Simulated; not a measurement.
# LiWO2: what a guessed cell relaxes into

Where does this trial cell of LiWO2 go when cell and atoms are let free, and does the end survive a random kick?

Method: DFT PBE, scalar-relativistic, plane waves, PAW.

### Step 1. The system as given

It takes space group P-3m1 (No. 164, trigonal). The conventional cell has a = 3.658 Å, b = 3.658 Å, c = 4.992 Å, α = 90.00°, β = 90.00°, γ = 120.00°. Li (site symmetry -3m) is surrounded by 6 O at 2.38 Å and 2 W at 2.50 Å. Around W (site symmetry -3m) lie 2 Li at 2.50 Å and 6 O at 2.53 Å. Around O (site symmetry 3m) lie 3 Li at 2.38 Å and 3 W at 2.53 Å.

As a file:

```
Li W O
1.0
     3.65755    0.00000    0.00000
    -1.82877    3.16753    0.00000
     0.00000    0.00000    4.99188
Li W O
1 1 2
Direct
  0.00000 0.00000 0.50000
  0.00000 0.00000 0.00000
  0.33333 0.66667 0.27964
  0.66667 0.33333 0.72036
```

The cell is invented: Li between sheets of the CoO2 type, stage 1 (P-3m1, No. 164). Its size is a rough estimate.

### Step 2. Probe: one point on a coarse mesh

input.yaml

```yaml
crystal:
  lattice:
    - [3.6575467, 0.0, 0.0]
    - [-1.82877335, 3.16752836, 0.0]
    - [0.0, 0.0, 4.99187912]
  atoms:
    - { symbol: Li, position: [0.0, 0.0, 0.5] }
    - { symbol: W, position: [0.0, 0.0, 0.0] }
    - { symbol: O, position: [0.33333333, 0.66666667, 0.2796421] }
    - { symbol: O, position: [0.66666667, 0.33333333, 0.7203579] }
basis:
  ecutwfc: 420
kpoints:
  mp_grid: { grid: [6, 6, 4] }
hamiltonian:
  xc: pbe
scf:
  occupations: { method: gaussian, width: 0.1 }
  lower_state_search: "off"
output:
  forces: true
  stress: true
  eigenvalues: true
```

On the command line:

```console
$ dft run input.yaml --threads 1 --pin off --max-ram 2048MiB --backend cpu --events-out ev --progress --plain --runs-dir out
```

The log of the run, shortened:

```text
[...]
SCF converged after 7 iterations
Free energy (F): -11719.907850 eV
[...]
E sigma→0 (E₀):  -11719.902810 eV
Entropy (-TS):   -0.010080 eV (-2.520 meV/atom)
Fermi energy:    7.536139 eV
[...]
--- Forces (eV/Å), atoms counted from 1 ---
  atom   1  Li     0.00000000     0.00000000     0.00000000
  atom   2  W      0.00000000    -0.00000000     0.00000000
  atom   3  O     -0.00000000     0.00000000    -3.08918420
  atom   4  O     -0.00000000    -0.00000000     3.08918420
[...]
--- Stress (GPa, compression-positive) ---
      -46.410006       0.000000       0.000000
       -0.000000     -46.410006       0.000000
        0.000000       0.000000      -8.957108
  P = ⅓ Tr σ = -33.9257 GPa (-339.257 kbar)
--- Band table (eV; the first three rows and the last of 24) ---
  k-point 0: bands = ["-67.7081", "-37.8825", "-31.9059", "-31.9059", "-31.5948", "-10.5027", "-9.8580", "2.2694", "3.4430", "3.4430", "4.9200", "4.9200", "5.4311", "6.9840", "7.2311", "7.2311", "7.8317", "9.1776", "9.1776"]
[...]
```

Run time: 2.1 s. Hardware: 1 thread of Arm Neoverse V1, shared host; peak memory 0.31 GiB.

The probe gives pressure -33.9 GPa, largest force 3.09 eV/Å, gap on this mesh none (metal). A guess like this is first relaxed loosely on the coarse mesh.

### Step 3. A loose first relaxation

Edit input.yaml of step 2 so:

```diff
@@ -23 +23,6 @@
   eigenvalues: true
+relax:
+  adjacent_minimum: "off"
+  f_tol: 0.04
+  max_steps: 70
+  cell: { stress_tol: 0.4 }
```

On the command line:

```console
$ dft run input.yaml --threads 1 --pin off --max-ram 2048MiB --backend cpu --events-out ev --progress --plain --runs-dir out
```

The log of the run:

```text
Warning: RAYON_NUM_THREADS=1 ignored (pool sized by the plan → 1); use --threads N
Engine: dft, aarch64-unknown-linux-gnu
Pseudopotentials: kind: paw
Pseudopotential: Li, paw, valence charge 3, recommended cutoff 420 eV (normal), Li.paw
Pseudopotential: W, paw, valence charge 14, recommended cutoff 420 eV (normal), W.paw
Pseudopotential: O, paw, valence charge 6, recommended cutoff 420 eV (normal), O.paw
Functional definition: PBE
  parameter kappa = 0.804
  parameter beta = 0.06672455060314922
  exchange = pbe_x(kappa = kappa, mu = beta*pi^2/3)
  correlation = pbe_c(beta = beta)
Crystal: 4 atoms, lattice volume = 57.833 Å³
Basis set: ecut = 420 eV, 1133 PW (Γ), exchange–correlation on 50×50×72 points (8 copies of the dense FFT grid, shifted against one another)
Bands: 19, of which v1, the nominal top of the filled ones, is band 15 counted from 1 (14 counted from 0)
Symmetry: 12 space group operations
Space group: P-3m1 (ITA 164), of the structure as read, at distance tolerance 3.9e-5 Å
k-points: 24 of 144
Non-local potential: Li, projectors of the file, l = 0: 3, l = 1: 2, l = 2: 1
Non-local potential: W, projectors of the file, l = 0: 3, l = 1: 2, l = 2: 2, l = 3: 1
Non-local potential: O, projectors of the file, l = 0: 2, l = 1: 2, l = 2: 1
PAW form: soft (Blöchl's): semilocal exchange-correlation on the pseudo side does not see the compensation charge
PAW one-centre angular grid: Li, 110 points (default); XC on 64 Gauss nodes
PAW one-centre angular grid: W, 590 points (default); XC on 64 Gauss nodes
PAW one-centre angular grid: O, 110 points (default); XC on 64 Gauss nodes
Initial density: superposition of atomic densities (neutral atoms: chi_scale 0, normalization atom), corrected by the library's trained network
Initial wavefunctions: pseudopotential atomic-orbital guess
Functional: x = pbe(κ = 0.804, μ = 0.2195149727645171), c = pbe(β = 0.06672455060314922)
SCF iter   1: F=—  HF=-11719.907832 eV  |F-HF|=—  |Δ(HF+E_count)|=         —  Δρ=6.37e-3  dr2=1.02e-2  ethr=1.77e-3  ⟨swp⟩=5.7  Hψ=2032  notcnv=0
preconditioner: auto → Kerker (q_TF=auto, 2.432 Å⁻¹)  [metal: Δε(μ)=0.053 eV  Ē_g=7.697 eV  σ=0.100 eV  W_gap=0.29  n_scr=20 (ndim 8)  ℏωp=21.3 eV  f_vac=0.007  D(μ)=2.06/eV (n_scr^D=22)]
SCF iter   2: F=—  HF=-11719.907339 eV  |F-HF|=—  |Δ(HF+E_count)|=   4.92e-4  Δρ=3.11e-3  dr2=2.46e-3  ethr=3.52e-5  ⟨swp⟩=1.6  Hψ=707  notcnv=0
SCF iter   3: F=—  HF=-11719.907769 eV  |F-HF|=—  |Δ(HF+E_count)|=   4.30e-4  Δρ=5.64e-4  dr2=2.11e-4  ethr=8.48e-6  ⟨swp⟩=2.1  Hψ=682  notcnv=0
SCF iter   4: F=—  HF=-11719.907852 eV  |F-HF|=—  |Δ(HF+E_count)|=   8.29e-5  Δρ=1.45e-4  dr2=2.91e-5  ethr=7.27e-7  ⟨swp⟩=2.0  Hψ=618  notcnv=0
SCF iter   5: F=—  HF=-11719.907850 eV  |F-HF|=—  |Δ(HF+E_count)|=   2.39e-6  Δρ=4.90e-5  dr2=1.92e-6  ethr=1.00e-7  ⟨swp⟩=2.0  Hψ=632  notcnv=0
SCF iter   6: F=—  HF=-11719.907850 eV  |F-HF|=—  |Δ(HF+E_count)|=   6.17e-7  Δρ=1.29e-5  dr2=1.42e-7  ethr=6.64e-9  ⟨swp⟩=2.0  Hψ=631  notcnv=0
SCF iter   7: F=-11719.907850 eV  HF=-11719.907850 eV  |F-HF|=7.07e-9  |Δ(HF+E_count)|=   7.76e-8  Δρ=4.49e-6  dr2=1.55e-8  ethr=3.45e-10  ⟨swp⟩=4.2  Hψ=1493  notcnv=0
SCF 1 converged in 7 iterations: F = -11719.907850 eV  dr2 = 1.55e-8
relax step   1: F+E_penalty+E_count = -11719.90785037 eV  Δ(F+E_penalty+E_count) = +0.000e0 eV  max|allowed force component| = 3.089e0 eV/Å  Δτ_max = 0.0000 Å  P = -33.926 GPa  Ω = 57.833 Å³  (7 SCF iters, dr2 threshold 1.00e-7 eV, accepted)
Crystal: 4 atoms, lattice volume = 52.049 Å³
Basis set: ecut = 420 eV, 1031 PW (Γ), exchange–correlation on 50×50×72 points (8 copies of the dense FFT grid, shifted against one another)
Initial density: handed on by an earlier stage of this run
Initial wavefunctions: those handed on with the density
iter 1 solved again at ethr=4.65e-4 eV; its pass at ethr=3.10e-3 eV (dr2=1.35e-1 eV) is discarded
SCF iter   1: F=—  HF=-11722.252120 eV  |F-HF|=—  |Δ(HF+E_count)|=         —  Δρ=2.29e-2  dr2=1.35e-1  ethr=4.65e-4  ⟨swp⟩=1.0  Hψ=2473  notcnv=0
preconditioner: auto → Resta (q_TF=auto, 2.475 Å⁻¹)  ε∞=7.2  [insulator: Δε(μ)=0.146 eV  Ē_g=9.002 eV  σ=0.100 eV  W_gap=0.70  n_scr=20 (ndim 8)  ℏωp=22.4 eV  f_vac=0.002  D(μ)=1.39/eV (n_scr^D=8)  ε∞_Penn≈7.2]
SCF iter   2: F=—  HF=-11722.221415 eV  |F-HF|=—  |Δ(HF+E_count)|=   3.07e-2  Δρ=8.88e-3  dr2=1.92e-2  ethr=4.64e-4  ⟨swp⟩=2.0  Hψ=721  notcnv=0
SCF iter   3: F=—  HF=-11722.219463 eV  |F-HF|=—  |Δ(HF+E_count)|=   1.95e-3  Δρ=1.86e-3  dr2=1.73e-3  ethr=6.60e-5  ⟨swp⟩=2.0  Hψ=644  notcnv=0
SCF iter   4: F=—  HF=-11722.220079 eV  |F-HF|=—  |Δ(HF+E_count)|=   6.17e-4  Δρ=3.54e-4  dr2=1.09e-4  ethr=5.98e-6  ⟨swp⟩=2.1  Hψ=667  notcnv=0
SCF iter   5: F=—  HF=-11722.220159 eV  |F-HF|=—  |Δ(HF+E_count)|=   7.92e-5  Δρ=1.14e-4  dr2=4.61e-6  ethr=3.75e-7  ⟨swp⟩=2.0  Hψ=638  notcnv=0
SCF iter   6: F=—  HF=-11722.220164 eV  |F-HF|=—  |Δ(HF+E_count)|=   5.60e-6  Δρ=3.02e-5  dr2=4.57e-7  ethr=1.38e-9  ⟨swp⟩=7.0  Hψ=2197  notcnv=0
SCF iter   7: F=-11722.220165 eV  HF=-11722.220165 eV  |F-HF|=1.66e-8  |Δ(HF+E_count)|=   4.71e-7  Δρ=6.46e-6  dr2=1.85e-8  ethr=1.38e-9  ⟨swp⟩=5.0  Hψ=1731  notcnv=0
SCF 2 converged in 7 iterations: F = -11722.220165 eV  dr2 = 1.85e-8
relax step   2: F+E_penalty+E_count = -11722.22016475 eV  Δ(F+E_penalty+E_count) = -2.312e0 eV  max|allowed force component| = 2.156e0 eV/Å  Δτ_max = 0.1317 Å  P = -30.663 GPa  Ω = 52.049 Å³  energy of the carried Pulay correction = +1.636e-2 eV  (7 SCF iters, dr2 threshold 4.00e-7 eV, accepted)
Crystal: 4 atoms, lattice volume = 47.029 Å³
Basis set: ecut = 420 eV, 929 PW (Γ), exchange–correlation on 50×50×72 points (8 copies of the dense FFT grid, shifted against one another)
iter 1 solved again at ethr=2.99e-4 eV; its pass at ethr=3.10e-3 eV (dr2=8.68e-2 eV) is discarded
SCF iter   1: F=—  HF=-11723.798022 eV  |F-HF|=—  |Δ(HF+E_count)|=         —  Δρ=1.76e-2  dr2=8.70e-2  ethr=2.99e-4  ⟨swp⟩=1.0  Hψ=2695  notcnv=0
preconditioner: auto → none  [insulator: Δε(μ)=0.129 eV  Ē_g=10.238 eV  σ=0.100 eV  W_gap=0.59  n_scr=8 (ndim 8)  ℏωp=23.6 eV  f_vac=0.004  D(μ)=1.39/eV (n_scr^D=8)  ε∞_Penn≈6.3]
SCF iter   2: F=—  HF=-11723.774364 eV  |F-HF|=—  |Δ(HF+E_count)|=   2.37e-2  Δρ=4.14e-3  dr2=2.82e-3  ethr=2.99e-4  ⟨swp⟩=2.1  Hψ=768  notcnv=0
SCF iter   3: F=—  HF=-11723.775091 eV  |F-HF|=—  |Δ(HF+E_count)|=   7.27e-4  Δρ=1.62e-3  dr2=3.96e-4  ethr=9.72e-6  ⟨swp⟩=2.4  Hψ=663  notcnv=0
SCF iter   4: F=—  HF=-11723.775448 eV  |F-HF|=—  |Δ(HF+E_count)|=   3.57e-4  Δρ=3.95e-4  dr2=3.99e-5  ethr=1.36e-6  ⟨swp⟩=2.1  Hψ=641  notcnv=0
SCF iter   5: F=—  HF=-11723.775468 eV  |F-HF|=—  |Δ(HF+E_count)|=   2.00e-5  Δρ=7.24e-5  dr2=9.08e-7  ethr=1.38e-7  ⟨swp⟩=2.0  Hψ=645  notcnv=0
SCF iter   6: F=-11723.775469 eV  HF=-11723.775469 eV  |F-HF|=3.20e-8  |Δ(HF+E_count)|=   7.71e-7  Δρ=1.13e-5  dr2=2.84e-8  ethr=1.38e-9  ⟨swp⟩=5.6  Hψ=2049  notcnv=0
SCF 3 converged in 6 iterations: F = -11723.775469 eV  dr2 = 2.84e-8
relax step   3: F+E_penalty+E_count = -11723.77546901 eV  Δ(F+E_penalty+E_count) = -1.555e0 eV  max|allowed force component| = 7.542e-1 eV/Å  Δτ_max = 0.0796 Å  P = -21.737 GPa  Ω = 47.029 Å³  energy of the carried Pulay correction = +3.202e-2 eV  (6 SCF iters, dr2 threshold 4.00e-7 eV, accepted)
[... from here on, the SCF cycles and remarks between the steps are left out ...]
relax step   4: F+E_penalty+E_count = -11724.74305506 eV  Δ(F+E_penalty+E_count) = -9.676e-1 eV  max|allowed force component| = 6.985e-1 eV/Å  Δτ_max = 0.0089 Å  P = -10.408 GPa  Ω = 42.744 Å³  energy of the carried Pulay correction = +4.664e-2 eV  (8 SCF iters, dr2 threshold 4.00e-7 eV, accepted)
relax step   5: F+E_penalty+E_count = -11725.72528480 eV  Δ(F+E_penalty+E_count) = -9.822e-1 eV  max|allowed force component| = 7.753e-1 eV/Å  Δτ_max = 0.0913 Å  P = -6.322 GPa  Ω = 39.092 Å³  energy of the carried Pulay correction = +6.012e-2 eV  (7 SCF iters, dr2 threshold 4.00e-7 eV, accepted)
relax step   6: F+E_penalty+E_count = -11726.22395760 eV  Δ(F+E_penalty+E_count) = -4.987e-1 eV  max|allowed force component| = 1.250e0 eV/Å  Δτ_max = 0.0975 Å  P = -0.439 GPa  Ω = 35.943 Å³  energy of the carried Pulay correction = +7.257e-2 eV  (6 SCF iters, dr2 threshold 4.00e-7 eV, accepted)
relax step   7: F+E_penalty+E_count = -11726.31011218 eV  Δ(F+E_penalty+E_count) = -8.615e-2 eV  max|allowed force component| = 3.097e-1 eV/Å  Δτ_max = 0.0951 Å  P = -0.832 GPa  Ω = 37.553 Å³  energy of the carried Pulay correction = +6.610e-2 eV  (6 SCF iters, dr2 threshold 4.00e-7 eV, accepted)
relax step   8: F+E_penalty+E_count = -11726.32096680 eV  Δ(F+E_penalty+E_count) = -1.085e-2 eV  max|allowed force component| = 4.687e-3 eV/Å  Δτ_max = 0.0211 Å  P = -0.040 GPa  Ω = 37.043 Å³  energy of the carried Pulay correction = +6.813e-2 eV  (6 SCF iters, dr2 threshold 4.00e-7 eV, accepted)
relax step   9: F+E_penalty+E_count = -11726.32567269 eV  Δ(F+E_penalty+E_count) = -4.706e-3 eV  max|allowed force component| = 5.395e-3 eV/Å  Δτ_max = 0.0000 Å  P = +0.020 GPa  Ω = 37.043 Å³  stress off target by 9.02e-1 GPa  SCF on the basis re-selected at this cell (its energy is not comparable with the rows above)  (6 SCF iters)
relax step  10: F+E_penalty+E_count = -11726.32592875 eV  Δ(F+E_penalty+E_count) = -2.561e-4 eV  max|allowed force component| = 6.191e-3 eV/Å  Δτ_max = 0.0025 Å  P = +0.143 GPa  Ω = 37.069 Å³  energy of the carried Pulay correction = -9.332e-5 eV  (6 SCF iters, dr2 threshold 4.00e-7 eV, accepted)
iter 1 solved again at ethr=4.55e-9 eV; its pass at ethr=3.10e-3 eV (dr2=1.32e-6 eV) is discarded
SCF iter   1: F=—  HF=-11726.325991 eV  |F-HF|=—  |Δ(HF+E_count)|=         —  Δρ=7.42e-5  dr2=6.04e-8  ethr=4.55e-9  ⟨swp⟩=4.0  Hψ=3718  notcnv=0
preconditioner: auto → none  [insulator: Δε(μ)=0.302 eV  Ē_g=11.988 eV  σ=0.100 eV  W_gap=0.60  n_scr=4 (ndim 8)  ℏωp=26.6 eV  f_vac=0.000  D(μ)=1.69/eV (n_scr^D=22)  ε∞_Penn≈5.9]
SCF iter   2: F=—  HF=-11726.326002 eV  |F-HF|=—  |Δ(HF+E_count)|=   1.12e-5  Δρ=3.70e-5  dr2=1.43e-8  ethr=2.08e-10  ⟨swp⟩=2.0  Hψ=786  notcnv=0
iter 3 did not close the SCF: its close was put off for the readings that it lacked (scf_convergence_deferred on its scf_iter line)
SCF iter   3: F=-11726.326006 eV  HF=-11726.326006 eV  |F-HF|=2.92e-9  |Δ(HF+E_count)|=   3.70e-6  Δρ=1.49e-6  dr2=5.27e-10  ethr=4.94e-11  ⟨swp⟩=2.0  Hψ=679  notcnv=0
iter 4 did not close the SCF: its close was put off for the readings that it lacked (scf_convergence_deferred on its scf_iter line)
SCF iter   4: F=-11726.326006 eV  HF=-11726.326006 eV  |F-HF|=3.18e-10  |Δ(HF+E_count)|=   2.87e-9  Δρ=5.02e-7  dr2=2.05e-11  ethr=1.82e-12  ⟨swp⟩=2.0  Hψ=632  notcnv=0
iter 5 did not close the SCF: its close was put off for the readings that it lacked (scf_convergence_deferred on its scf_iter line)
SCF iter   5: F=-11726.326006 eV  HF=-11726.326006 eV  |F-HF|=3.64e-12  |Δ(HF+E_count)|=  3.07e-10  Δρ=1.58e-7  dr2=4.65e-12  ethr=1.00e-12  ⟨swp⟩=1.0  Hψ=456  notcnv=0
iter 6 did not close the SCF: its close was put off for the readings that it lacked (scf_convergence_deferred on its scf_iter line)
SCF iter   6: F=-11726.326006 eV  HF=-11726.326006 eV  |F-HF|=3.64e-12  |Δ(HF+E_count)|=  1.82e-11  Δρ=1.93e-8  dr2=3.36e-14  ethr=1.00e-12  ⟨swp⟩=1.0  Hψ=456  notcnv=0
SCF iter   7: F=-11726.326006 eV  HF=-11726.326006 eV  |F-HF|=3.64e-12  |Δ(HF+E_count)|=  9.09e-12  Δρ=3.00e-9  dr2=1.56e-15  ethr=1.00e-12  ⟨swp⟩=1.0  Hψ=1008  notcnv=0
SCF 11 converged in 7 iterations: F = -11726.326006 eV  dr2 = 1.56e-15
relax step  11: F+E_penalty+E_count = -11726.32600604 eV  Δ(F+E_penalty+E_count) = -7.729e-5 eV  max|allowed force component| = 6.189e-3 eV/Å  Δτ_max = 0.0000 Å  P = +0.149 GPa  Ω = 37.069 Å³  stress off target by 3.19e-1 GPa  SCF on the basis re-selected at this cell (its energy is not comparable with the rows above)  (7 SCF iters)
basis re-selected at this cell: Δ(F+E_penalty+E_count) = -7.729e-5 eV, ΔP = +0.006 GPa vs the last step (what re-selecting the basis moved, of the pressure what is left beyond the Pulay correction that the steps carried, after the strain that the cell walked since its last selection, with what the two solves' SCF thresholds leave and, on support functions, any second-order correction that the steps lacked; it is no measure of the basis error at this ecutwfc). This SCF's stress stands 3.19e-1 GPa from its target on what of the cell is left free (relax.cell.stress_tol is 4.00e-1 GPa) and its largest allowed force component is 6.19e-3 eV/Å (relax.f_tol is 4.00e-2 eV/Å): within both
SCF converged after 7 iterations
Free energy (F): -11726.326006 eV
Harris-Foulkes:  -11726.326006 eV  (|F-HF|=3.64e-12)
Internal energy: -11726.317532 eV  (E = F + TS)
E sigma→0 (E₀):  -11726.321769 eV
Entropy (-TS):   -0.008474 eV (-2.119 meV/atom)
Fermi energy:    15.033672 eV
--- Per-component energies (eV) ---
  E_band       = -208.998431
  E_kinetic    = 827.077793
  E_local      = -1723.934117  (includes V_loc(G=0)·N_el)
  E_nonlocal   = 63.618913
  E_hartree    = 638.271156
  E_xc         = -426.758431
  E_vxc        = -443.062476  (∫ρ·V_xc dr)
  E_paw        = -8899.727992  (= ΣΔE_a)
  E_vpaw       = -209.245655  (= ΣTr[D̂ρ^β])
  E_aug_tail   = 0.004799  (compensation charges beyond the density's cutoff)
  E_ewald      = -2204.869653
  E_smearing   = -0.008474  (= −TS)
  E_closure    = 0.000000  (closes the sum)
  Σ components = -11726.326006   (vs F -11726.326006, Δ=0.00e0)
--- Forces (eV/Å), atoms counted from 1 ---
  atom   1  Li     0.00000000     0.00000000     0.00000000
  atom   2  W      0.00000000    -0.00000000     0.00000000
  atom   3  O     -0.00000000    -0.00000000    -0.00618877
  atom   4  O      0.00000000     0.00000000     0.00618877
  max |Σ_I F_I| component: 1.85e-17 eV/Å
--- Stress (GPa, compression-positive) ---
        0.318732       0.000000       0.000000
        0.000000       0.318732       0.000000
        0.000000       0.000000      -0.189047
  P = ⅓ Tr σ = 0.1495 GPa (1.495 kbar)
--- Band table (eV; the first three rows and the last of 24) ---
  k-point 0: bands = ["-60.4710", "-31.1460", "-24.9711", "-24.1099", "-24.1099", "-6.2998", "-5.1197", "5.5423", "9.4935", "9.4935", "9.9885", "11.4761", "11.4761", "12.1588", "14.3211", "14.3211", "17.5222", "17.8345", "17.8345"]
  k-point 1: bands = ["-60.4710", "-31.1463", "-24.9702", "-24.1098", "-24.1098", "-6.2505", "-5.1908", "5.7734", "9.3163", "9.5047", "9.5047", "11.4534", "11.4534", "12.6583", "14.3165", "14.3165", "17.6603", "17.8683", "17.8683"]
  k-point 2: bands = ["-60.4710", "-31.1466", "-24.9694", "-24.1098", "-24.1098", "-6.1940", "-5.2688", "6.0615", "8.7255", "9.5156", "9.5156", "11.4300", "11.4300", "13.0058", "14.3118", "14.3118", "17.8543", "17.9021", "17.9021"]
  k-point 23: bands = ["-60.3487", "-31.0988", "-24.9878", "-24.9878", "-24.6812", "-4.7747", "-4.7747", "7.5315", "7.5315", "7.5927", "8.5111", "8.5111", "9.3276", "14.3737", "14.3737", "16.8088", "19.0779", "19.0779", "23.6253"]
--- Relaxed structure (9 steps of the walk, 9 accepted, 2 SCFs on fresh bases) ---
  F+E_penalty+E_count = -11726.32600604 eV   max|allowed force component| = 6.189e-3 eV/Å   (the final SCF, on the basis selected at the relaxed cell)
  cell:  # Å, volume = 37.0686 Å³
    - [2.766539019742373, -7.926645560434899e-34, -3.15733722975596e-33]
    - [-1.3832695098711865, 2.395893071657793, 2.787034408875343e-32]
    - [6.6295155570408576e-34, 3.878266600868902e-32, 5.592446112828934]
  atoms:
    - { symbol: Li, position: [-3.2037342554078747e-34, -2.8342736580582637e-35, 0.5] }
    - { symbol: W, position: [4.2322674202271854e-33, -3.150952279070147e-35, 6.950182223069565e-19] }
    - { symbol: O, position: [0.3333333333333333, 0.6666666666666666, 0.258042378466224] }
    - { symbol: O, position: [0.6666666666666666, 0.3333333333333333, 0.7419576215337759] }
```

Wall time 24 s (1 thread of Arm Neoverse V1, shared host); peak memory 0.33 GiB.

The steps of the relaxation:

| step | energy from step 1 (eV/cell) | largest force component (eV/Å) | pressure (GPa) | volume (Å³) |
| --- | --- | --- | --- | --- |
| 1 | 0.0000 | 3.0892 | -33.93 | 57.83 |
| 2 | -2.3123 | 2.1560 | -30.66 | 52.05 |
| 3 | -3.8676 | 0.7542 | -21.74 | 47.03 |
| 4 | -4.8352 | 0.6985 | -10.41 | 42.74 |
| 5 | -5.8174 | 0.7753 | -6.32 | 39.09 |
| 6 | -6.3161 | 1.2498 | -0.44 | 35.94 |
| 7 | -6.4023 | 0.3097 | -0.83 | 37.55 |
| 8 | -6.4131 | 0.0047 | -0.04 | 37.04 |
| 9 | -6.4178 | 0.0054 | 0.02 | 37.04 |
| 10 | -6.4181 | 0.0062 | 0.14 | 37.07 |
| 11 | -6.4182 | 0.0062 | 0.15 | 37.07 |

Step 1 is the start. Steps 9, 11 each repeat the geometry before them on a plane-wave basis chosen anew, so the energy can jump there without any move.

|  | before | after | change |
| --- | --- | --- | --- |
| a (Å) | 3.658 | 2.767 | -24.4 % |
| b (Å) | 3.658 | 2.767 | -24.4 % |
| c (Å) | 4.992 | 5.592 | +12.0 % |
| volume (Å³/atom) | 14.46 | 9.27 | -35.9 % |
| shortest distance (Å) | 2.381 | 2.093 | -12.1 % |
| space group (0.01 Å) | P-3m1 | P-3m1 | same |

The run keeps the 12 symmetry operations of the start, so it could not have lowered the symmetry.

### Step 4. Another rough relaxation

The end of the coarse run is made exact in the group found at a tolerance of 0.06 Å and reduced to its primitive cell.

input.yaml

```yaml
crystal:
  lattice:
    - [2.7665390197, 0.0, 0.0]
    - [-1.3832695099, 2.3958930717, 0.0]
    - [0.0, 0.0, 5.5924461128]
  atoms:
    - { symbol: Li, position: [0.0, 0.0, 0.5] }
    - { symbol: W, position: [0.0, 0.0, 0.0] }
    - { symbol: O, position: [0.3333333333, 0.6666666667, 0.2580423785] }
    - { symbol: O, position: [0.6666666667, 0.3333333333, 0.7419576215] }
basis:
  ecutwfc: 420
kpoints:
  mp_grid: { grid: [9, 9, 4] }
hamiltonian:
  xc: pbe
scf:
  occupations: { method: gaussian, width: 0.1 }
  lower_state_search: "off"
output:
  forces: true
  stress: true
  eigenvalues: true
relax:
  adjacent_minimum: "off"
  f_tol: 0.04
  max_steps: 70
  cell: { stress_tol: 0.4 }
```

On the command line:

```console
$ dft run input.yaml --threads 1 --pin off --max-ram 2048MiB --backend cpu --events-out ev --progress --plain --runs-dir out
```

The log of the run, shortened:

```text
[...]
relax step   2: F+E_penalty+E_count = -11726.35496702 eV  Δ(F+E_penalty+E_count) = -1.715e-9 eV  max|allowed force component| = 1.043e-2 eV/Å  Δτ_max = 0.0000 Å  P = +0.049 GPa  Ω = 37.069 Å³  stress off target by 2.27e-1 GPa  SCF on the basis re-selected at this cell (its energy is not [...]
SCF converged after 7 iterations
Free energy (F): -11726.354967 eV
[...]
E sigma→0 (E₀):  -11726.352635 eV
[...]
  cell:  # Å, volume = 37.0686 Å³
    - [2.7665390197455544, 2.8867457625590718e-11, 0.0]
    - [-1.3832695098977772, 2.3958930716461153, 0.0]
    - [0.0, 0.0, 5.5924461128]
  atoms:
    - { symbol: Li, position: [0.0, 0.0, 0.49999999999999994] }
    - { symbol: W, position: [0.0, 0.0, 0.0] }
    - { symbol: O, position: [0.33333333333333337, 0.6666666666666667, 0.2580423785] }
    - { symbol: O, position: [0.6666666666666667, 0.3333333333333333, 0.7419576214999999] }
```

Run time: 4.8 s. Hardware: 1 thread of Arm Neoverse V1, shared host; peak memory 0.33 GiB.

(Part 1 of 3 ends here.)
